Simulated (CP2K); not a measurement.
# C7H9N (m-toluidine), step by step

Wanted: a geometry optimisation (singlet C7H9N, AM1), then energy and gradient (triplet C7H9N, AM1), then a structure relaxation (triplet C7H9N, AM1), then energy and forces (singlet C7H9N, AM1) of C7H9N. 

The calculation is run with CP2K 2026.2.

2 further runs of the same task are left out: 1 that didn't finish, 1 set aside as unsound or not needed.

**The experiment to reproduce.**

From CRC Handbook of Chemistry and Physics, for the gas at 298.15 K: heat of formation 13 kcal/mol.

The runs below are set against these values where they give the same quantity.

### Step 1. The system as given

The species is C7H9N (17 atoms), meant as a singlet with charge 0. SMILES: `Cc1cccc(N)c1`. Geometry: relaxed at GFN2-xTB. This is one conformer, not always the lowest. The run starts from this shape.

Some bond lengths: C1–C2 1.500 Å, C2–C3 1.390 Å, C3–C4 1.384 Å, C4–C5 1.381 Å, C5–C6 1.394 Å, C6–N7 1.383 Å, C2–C8 1.385 Å, C6–C8 1.394 Å, C1–H9 1.088 Å, C1–H10 1.088 Å, C1–H11 1.091 Å, C3–H12 1.080 Å, C4–H13 1.081 Å, C5–H14 1.081 Å, N7–H15 1.007 Å, N7–H16 1.007 Å. Some angles: C1–C2–C3 120.6°, C1–C2–C8 120.3°, C3–C2–C8 119.1°, C2–C3–C4 120.2°, C3–C4–C5 120.6°, C4–C5–C6 120.0°, C5–C6–N7 120.6°, C5–C6–C8 118.9°, N7–C6–C8 120.4°, C2–C8–C6 121.2°.

### Step 2. A geometry optimisation at AM1 (run 1)

Contents of gas.inp:

```
&FORCE_EVAL
 METHOD QS
 &DFT
  # Quickstep
  &QS
   METHOD AM1
   EPS_DEFAULT 1.0E-10
   &SE
    &COULOMB
     CUTOFF [angstrom] 50
     RC_RANGE [angstrom] 0
    &END COULOMB
    &EXCHANGE
     CUTOFF [angstrom] 50
     RC_RANGE [angstrom] 0
    &END EXCHANGE
   &END SE
  &END QS
  &POISSON
   PERIODIC NONE
   POISSON_SOLVER ANALYTIC
  &END POISSON
  # SCF settings
  &SCF
   SCF_GUESS ATOMIC
   EPS_SCF 1.0E-07
   MAX_SCF 100
   ADDED_MOS 2
   &DIAGONALIZATION
    ALGORITHM STANDARD
   &END DIAGONALIZATION
   &MIXING
    METHOD DIRECT_P_MIXING
    ALPHA 0.4
   &END MIXING
  &END SCF
  &PRINT
   &MOMENTS
    PERIODIC F
    REFERENCE COM
    MAX_MOMENT 1
   &END MOMENTS
   &MULLIKEN OFF
   &END MULLIKEN
   &HIRSHFELD OFF
   &END HIRSHFELD
  &END PRINT
 &END DFT
 # atoms, cell and kinds
 &SUBSYS
  # vacuum box
  &CELL
   ABC 17.3 16.2 16.3
   PERIODIC NONE
  &END CELL
  &COORD
   C     10.509480     6.684505     9.559520
   C      9.724270     7.658305     8.731970
   C     10.286560     8.239565     7.601860
   C      9.563220     9.155165     6.858000
   C      8.278810     9.502955     7.226220
   C      7.697850     8.929175     8.356380
   N      6.387390     9.212215     8.694490
   C      8.436220     8.010545     9.100270
   H     11.209510     6.128065     8.940640
   H      9.850130     5.982875    10.065350
   H     11.082530     7.217645    10.319220
   H     11.290730     7.974405     7.305430
   H     10.006170     9.604465     5.980780
   H      7.715390    10.217125     6.642660
   H      6.124140     9.020935     9.647390
   H      6.009270    10.068245     8.323450
   H      7.988020     7.565475     9.978630
  &END COORD
 &END SUBSYS
&END FORCE_EVAL

# ionic moves
&MOTION
 &GEO_OPT
  OPTIMIZER LBFGS
  MAX_ITER 100
  MAX_FORCE 4.5E-04
  RMS_FORCE 3.0E-04
 &END GEO_OPT
 &PRINT
  &TRAJECTORY
   &EACH
    GEO_OPT 1
   &END EACH
  &END TRAJECTORY
  &FORCES ON
   &EACH
    GEO_OPT 1
   &END EACH
  &END FORCES
  &RESTART OFF
  &END RESTART
  &RESTART_HISTORY OFF
  &END RESTART_HISTORY
 &END PRINT
&END MOTION

&GLOBAL
 PROJECT gas
 RUN_TYPE GEO_OPT
 PRINT_LEVEL LOW
&END GLOBAL
```

The run is started by

```sh
OMP_NUM_THREADS=1 cp2k.psmp gas.inp > gas.out
```

What it wrote:

```text
CP2K| version string:                                       CP2K version 2026.2
[...]
 GLOBAL| Method name                                                        CP2K
[...]
 GLOBAL| Run type                                                        GEO_OPT
[...]
                             - Atoms:                                         17
[...]
                             - Spherical basis functions:                     41
[...]
 Number of electrons:                                                         42
[...]
     1 P_Mix/Diag. 0.40E+00    0.0     0.80728553       -31.5712981178 -3.16E+01
[...]
  *** SCF run converged in    18 steps ***
[...]
 ENERGY| Total FORCE_EVAL ( QS ) energy [hartree]            -45.094329050289076
[...]
 OPT| Step number                                                              1
[...]
 OPT| Total energy [hartree]                                      -45.0981178979
[...]
 OPT| Step number                                                              9
[...]
 OPT| Total energy [hartree]                                      -45.0999766613
[...]
 OPT| Step number                                                             10
[...]
 OPT| Total energy [hartree]                                      -45.0999814694
[...]
 ***                    GEOMETRY OPTIMIZATION COMPLETED                      ***
[...]
    16 DIIS/Diag.  0.46E-07    0.0     0.00000003       -45.0999814694 -1.42E-14
  *** SCF run converged in    16 steps ***
  Core-core repulsion energy [eV]:                           4245.99917980021928
  Core Hamiltonian energy [eV]:                             -1899.25885621235898
  Two-electron integral energy [eV]:                        -7147.94646254921372
  Electronic energy [eV]:                                   -5473.23208748696561
  Total energy [eV]:                                        -1227.23290768674656
  Atomic reference energy [eV]:                              1227.79393311583362
  Heat of formation [kcal/mol]:                                12.93755476741559
[...]
 SE_DIPOLE| Moment [Debye]          0.09340431      -1.02689549      -1.11305559
 SE_DIPOLE| Derivative [a.u.]       0.00000000       0.00000000       0.00000000
 ENERGY| Total FORCE_EVAL ( QS ) energy [hartree]            -45.099981469375280
[...]
```

Wall time 2.4 s (1 thread of Intel Xeon Platinum 8259CL at 2.50GHz (Skylake/Cascade Lake), shared host); peak memory 0.19 GiB.

The path in brief:

| step | energy from the first frame kept (eV) | largest force (eV/Å) |
| --- | --- | --- |
| 1 | 0.0000 | 0.7021 |
| 2 | -0.0274 | 0.4735 |
| 3 | -0.0439 | 0.2635 |
| 4 | -0.0460 | 0.2758 |
| 5 | -0.0475 | 0.0942 |
| 6 | -0.0483 | 0.0787 |
| 7 | -0.0495 | 0.1106 |
| 8 | -0.0504 | 0.0775 |
| 9 | -0.0506 | 0.0634 |
| 10 | -0.0507 | 0.0243 |
| 11 | -0.0507 | 0.0243 |

After the run. Some bond lengths: C1–C2 1.482 Å, C2–C3 1.399 Å, C3–C4 1.393 Å, C4–C5 1.390 Å, C5–C6 1.415 Å, C6–N7 1.400 Å, C2–C8 1.395 Å, C6–C8 1.414 Å, C1–H9 1.118 Å, C1–H10 1.118 Å, C1–H11 1.119 Å, C3–H12 1.099 Å, C4–H13 1.101 Å, C5–H14 1.099 Å, N7–H15 0.996 Å, N7–H16 0.996 Å. Some angles: C1–C2–C3 120.2°, C1–C2–C8 119.9°, C3–C2–C8 119.9°, C2–C3–C4 119.9°, C3–C4–C5 120.9°, C4–C5–C6 120.1°, C5–C6–N7 120.7°, C5–C6–C8 118.6°, N7–C6–C8 120.6°, C2–C8–C6 120.6°.

### Step 3. The triplet: energy and forces at AM1 (run 2)

Contents of mol.inp:

```
&GLOBAL
  PROJECT_NAME mol
  RUN_TYPE ENERGY_FORCE
  PRINT_LEVEL MEDIUM
&END

&FORCE_EVAL
  METHOD Quickstep
  &DFT
    CHARGE 0
    MULTIPLICITY 3
    LSD T
    &QS
      METHOD AM1
      EPS_DEFAULT 1.0E-10
      &SE
        &COULOMB
          CUTOFF [angstrom] 50
          RC_RANGE [angstrom] 0
        &END
        &EXCHANGE
          CUTOFF [angstrom] 50
          RC_RANGE [angstrom] 0
        &END
      &END
    &END
    &POISSON
      PERIODIC NONE
      POISSON_SOLVER ANALYTIC
    &END
    &SCF
      SCF_GUESS ATOMIC
      EPS_SCF 1.0E-07
      MAX_SCF 100
      ADDED_MOS 8
      &DIAGONALIZATION
        ALGORITHM STANDARD
      &END
      &MIXING
        METHOD DIRECT_P_MIXING
        ALPHA 0.4
      &END
    &END
    &PRINT
      &MOMENTS
        PERIODIC F
        REFERENCE COM
        MAX_MOMENT 1
      &END
      &MO ON
        ENERGIES T
        OCCUPATION_NUMBERS T
        NDIGITS 6
        &EACH
          QS_SCF 0
        &END
        ADD_LAST NUMERIC
      &END
      &HIRSHFELD OFF
      &END
    &END
  &END
  &SUBSYS
    &CELL
      ABC [angstrom] 17.3 16.3 16.4
      PERIODIC NONE
    &END
    &COORD
      C     10.492231     6.739850     9.608548
      C      9.715944     7.705289     8.794455
      C     10.285394     8.284440     7.654773
      C      9.556457     9.205296     6.906408
      C      8.264081     9.559803     7.275044
      C      7.667167     8.976708     8.417207
      N      6.331990     9.246015     8.742605
      C      8.418792     8.050332     9.175625
      H     11.208217     6.162913     8.972933
      H      9.817185     6.014170    10.125547
      H     11.079724     7.286951    10.388757
      H     11.306209     8.012139     7.352296
      H     10.007729     9.660474     6.011243
      H      7.704951    10.285830     6.667506
      H      6.103512     9.089800     9.699098
      H      5.993791    10.117377     8.399878
      H      7.978365     7.583238    10.069437
    &END
  &END
  &PRINT
    &FORCES ON
    &END
  &END
&END
```

The run is started by

```sh
OMP_NUM_THREADS=1 cp2k.psmp -i mol.inp -o mol.out
```

What it wrote:

```text
CP2K| version string:                                       CP2K version 2026.2
[...]
 GLOBAL| Method name                                                        CP2K
[...]
 GLOBAL| Run type                                                   ENERGY_FORCE
[...]
                             - Atoms:                                         17
[...]
                             - Spherical basis functions:                     41
[...]
 Number of electrons:                                                         22
[...]
     1 P_Mix/Diag. 0.40E+00    0.0     0.41758132       -31.6938963507 -3.17E+01
[...]
    52 DIIS/Diag.  0.98E-07    0.0     0.00000010       -45.0251288764 -2.84E-13
  *** SCF run converged in    52 steps ***
  Core-core repulsion energy [eV]:                           4245.99905178628251
  Core Hamiltonian energy [eV]:                             -1893.72681992436196
  Two-electron integral energy [eV]:                        -7154.93659381446469
  Electronic energy [eV]:                                   -5471.19511683159453
  Total energy [eV]:                                        -1225.19606504531134
  Atomic reference energy [eV]:                              1227.79393311583362
  Heat of formation [kcal/mol]:                                59.90826564776357
[...]
 SE_DIPOLE| Moment [Debye]          0.66861605      -1.28469176      -0.93835633
 SE_DIPOLE| Derivative [a.u.]       0.00000000       0.00000000       0.00000000
 ENERGY| Total FORCE_EVAL ( QS ) energy [hartree]            -45.025128876351388
 FORCES| Atomic forces [hartree/bohr]
 FORCES|   Atom     x               y               z               |f|
 FORCES|      1 -2.23687554E-03  2.69636885E-03 -3.33014413E-03   4.83361946E-03
 FORCES|      2 -3.87963000E-02 -3.14934902E-02  6.77633945E-02   8.41954302E-02
 FORCES|      3  2.93642598E-02  2.98941141E-02 -5.81856619E-02   7.17041774E-02
 FORCES|      4  3.72950740E-03  1.46495024E-03 -3.51094141E-03   5.32747728E-03
 FORCES|      5  2.46213124E-02  3.01470671E-02 -5.61946522E-02   6.83585665E-02
 FORCES|      6 -5.25042720E-02 -1.96704726E-02  5.51872669E-02   7.86718533E-02
 FORCES|      7  2.07273464E-02  9.58454167E-04 -3.61886461E-03   2.10627088E-02
 FORCES|      8  1.71783650E-02 -1.25625134E-02  3.78355643E-03   2.16154636E-02
 FORCES|      9 -3.32254239E-05  3.54918111E-04 -4.11780173E-04   5.44640896E-04
 FORCES|     10 -1.21632061E-04  2.63322961E-04  7.57093151E-05   2.99775317E-04
 FORCES|     11  4.16499485E-04  4.11765120E-04 -1.56144917E-05   5.85889194E-04
 FORCES|     12  3.70507712E-04 -4.57549102E-04  7.21771603E-05   5.93158232E-04
 FORCES|     13 -1.30944362E-04 -1.56211222E-05  1.49599975E-04   1.99425670E-04
[...]
```

Wall time 2 s (1 thread of Intel Xeon Platinum 8259CL at 2.50GHz (Skylake/Cascade Lake), shared host); peak memory 0.18 GiB.

### Step 4. The triplet: a geometry optimisation at AM1 (run 3)

Contents of qs.inp:

```
&GLOBAL
    PROJECT_NAME qs
    RUN_TYPE GEO_OPT
    PRINT_LEVEL LOW
&END GLOBAL

&FORCE_EVAL
    METHOD QS
    &DFT
        MULTIPLICITY 3
        UKS T
        &QS
            METHOD AM1
            EPS_DEFAULT 1.0E-10
            &SE
                &COULOMB
                    CUTOFF [angstrom] 50
                    RC_RANGE [angstrom] 0
                &END COULOMB
                &EXCHANGE
                    CUTOFF [angstrom] 50
                    RC_RANGE [angstrom] 0
                &END EXCHANGE
            &END SE
        &END QS
        &POISSON
            PERIODIC NONE
            POISSON_SOLVER ANALYTIC
        &END POISSON
        &SCF
            SCF_GUESS ATOMIC
            EPS_SCF 1.0E-07
            MAX_SCF 100
            ADDED_MOS 8
            &DIAGONALIZATION
                ALGORITHM STANDARD
            &END DIAGONALIZATION
            &MIXING
                METHOD DIRECT_P_MIXING
                ALPHA 0.4
            &END MIXING
        &END SCF
        &PRINT
            &MOMENTS
                PERIODIC F
                REFERENCE COM
                MAX_MOMENT 1
            &END MOMENTS
            &MULLIKEN OFF
            &END MULLIKEN
            &HIRSHFELD OFF
            &END HIRSHFELD
        &END PRINT
    &END DFT
    &SUBSYS
        &CELL
            ABC 17.3 16.3 16.4
            PERIODIC NONE
        &END CELL
        &COORD
            C     10.492231     6.739850     9.608548
            C      9.715944     7.705289     8.794455
            C     10.285394     8.284440     7.654773
            C      9.556457     9.205296     6.906408
            C      8.264081     9.559803     7.275044
            C      7.667167     8.976708     8.417207
            N      6.331990     9.246015     8.742605
            C      8.418792     8.050332     9.175625
            H     11.208217     6.162913     8.972933
            H      9.817185     6.014170    10.125547
            H     11.079724     7.286951    10.388757
            H     11.306209     8.012139     7.352296
            H     10.007729     9.660474     6.011243
            H      7.704951    10.285830     6.667506
            H      6.103512     9.089800     9.699098
            H      5.993791    10.117377     8.399878
            H      7.978365     7.583238    10.069437
        &END COORD
    &END SUBSYS
&END FORCE_EVAL

&MOTION
    &GEO_OPT
        OPTIMIZER LBFGS
        MAX_ITER 100
        MAX_FORCE 4.5E-04
        RMS_FORCE 3.0E-04
    &END GEO_OPT
    &PRINT
        &TRAJECTORY
            &EACH
                GEO_OPT 1
            &END EACH
        &END TRAJECTORY
        &FORCES ON
            &EACH
                GEO_OPT 1
            &END EACH
        &END FORCES
        &RESTART OFF
        &END RESTART
        &RESTART_HISTORY OFF
        &END RESTART_HISTORY
    &END PRINT
&END MOTION
```

The run is started by

```sh
OMP_NUM_THREADS=1 cp2k.psmp -i qs.inp -o qs.out
```

What it wrote:

```text
CP2K| version string:                                       CP2K version 2026.2
[...]
 GLOBAL| Method name                                                        CP2K
[...]
 GLOBAL| Run type                                                        GEO_OPT
[...]
                             - Atoms:                                         17
[...]
                             - Spherical basis functions:                     41
[...]
 Number of electrons:                                                         22
[...]
     1 P_Mix/Diag. 0.40E+00    0.0     0.41758132       -31.6938963507 -3.17E+01
[...]
  *** SCF run converged in    52 steps ***
[...]
 ENERGY| Total FORCE_EVAL ( QS ) energy [hartree]            -45.025128876351388
[...]
 OPT| Step number                                                              1
[...]
 OPT| Total energy [hartree]                                      -45.0337000458
[...]
 OPT| Step number                                                             24
[...]
 OPT| Total energy [hartree]                                      -45.0355985297
[...]
 OPT| Step number                                                             25
[...]
 OPT| Total energy [hartree]                                      -45.0356012945
[...]
 ***                    GEOMETRY OPTIMIZATION COMPLETED                      ***
[...]
    16 DIIS/Diag.  0.13E-06    0.0     0.00000009       -45.0356012945 -4.26E-13
  *** SCF run converged in    16 steps ***
  Core-core repulsion energy [eV]:                           4225.41224879039964
  Core Hamiltonian energy [eV]:                             -1894.00719038719376
  Two-electron integral energy [eV]:                        -7113.77218487656864
  Electronic energy [eV]:                                   -5450.89328282547831
  Total energy [eV]:                                        -1225.48103403507866
  Atomic reference energy [eV]:                              1227.79393311583362
  Heat of formation [kcal/mol]:                                53.33672410796544
[...]
 SE_DIPOLE| Moment [Debye]          0.96934846      -1.21695766      -0.83946723
 SE_DIPOLE| Derivative [a.u.]       0.00000000       0.00000000       0.00000000
 ENERGY| Total FORCE_EVAL ( QS ) energy [hartree]            -45.035601294485872
[...]
```

It took 6.3 s on 1 thread of Intel Xeon Platinum 8259CL at 2.50GHz (Skylake/Cascade Lake), shared host; peak memory 0.19 GiB.

Step by step:

| step | energy from the first frame kept (eV) | largest force (eV/Å) |
| --- | --- | --- |
| 1 | 0.0000 | 0.8334 |
| 3 | -0.0284 | 0.3494 |
| 5 | -0.0413 | 0.4697 |
| 7 | -0.0457 | 0.0891 |
| 9 | -0.0479 | 0.0898 |
| 11 | -0.0489 | 0.0628 |
| 13 | -0.0496 | 0.0703 |
| 15 | -0.0502 | 0.0470 |
| 17 | -0.0509 | 0.0656 |
| 19 | -0.0512 | 0.0252 |
| 21 | -0.0514 | 0.0342 |
| 23 | -0.0516 | 0.0535 |
| 25 | -0.0517 | 0.0183 |
| 26 | -0.0517 | 0.0183 |

After the run. Some bond lengths: C1–C2 1.472 Å, C2–C3 1.469 Å, C3–C4 1.388 Å, C4–C5 1.387 Å, C5–C6 1.483 Å, C6–N7 1.371 Å, C2–C8 1.373 Å, C6–C8 1.425 Å, C1–H9 1.118 Å, C1–H10 1.118 Å, C1–H11 1.120 Å, C3–H12 1.095 Å, C4–H13 1.101 Å, C5–H14 1.096 Å, N7–H15 0.993 Å, N7–H16 0.993 Å. Some angles: C1–C2–C3 117.8°, C1–C2–C8 122.6°, C3–C2–C8 119.6°, C2–C3–C4 119.9°, C3–C4–C5 121.5°, C4–C5–C6 119.3°, C5–C6–N7 119.0°, C5–C6–C8 118.4°, N7–C6–C8 122.6°, C2–C8–C6 121.3°.

(Part 1 of 2 ends here.)
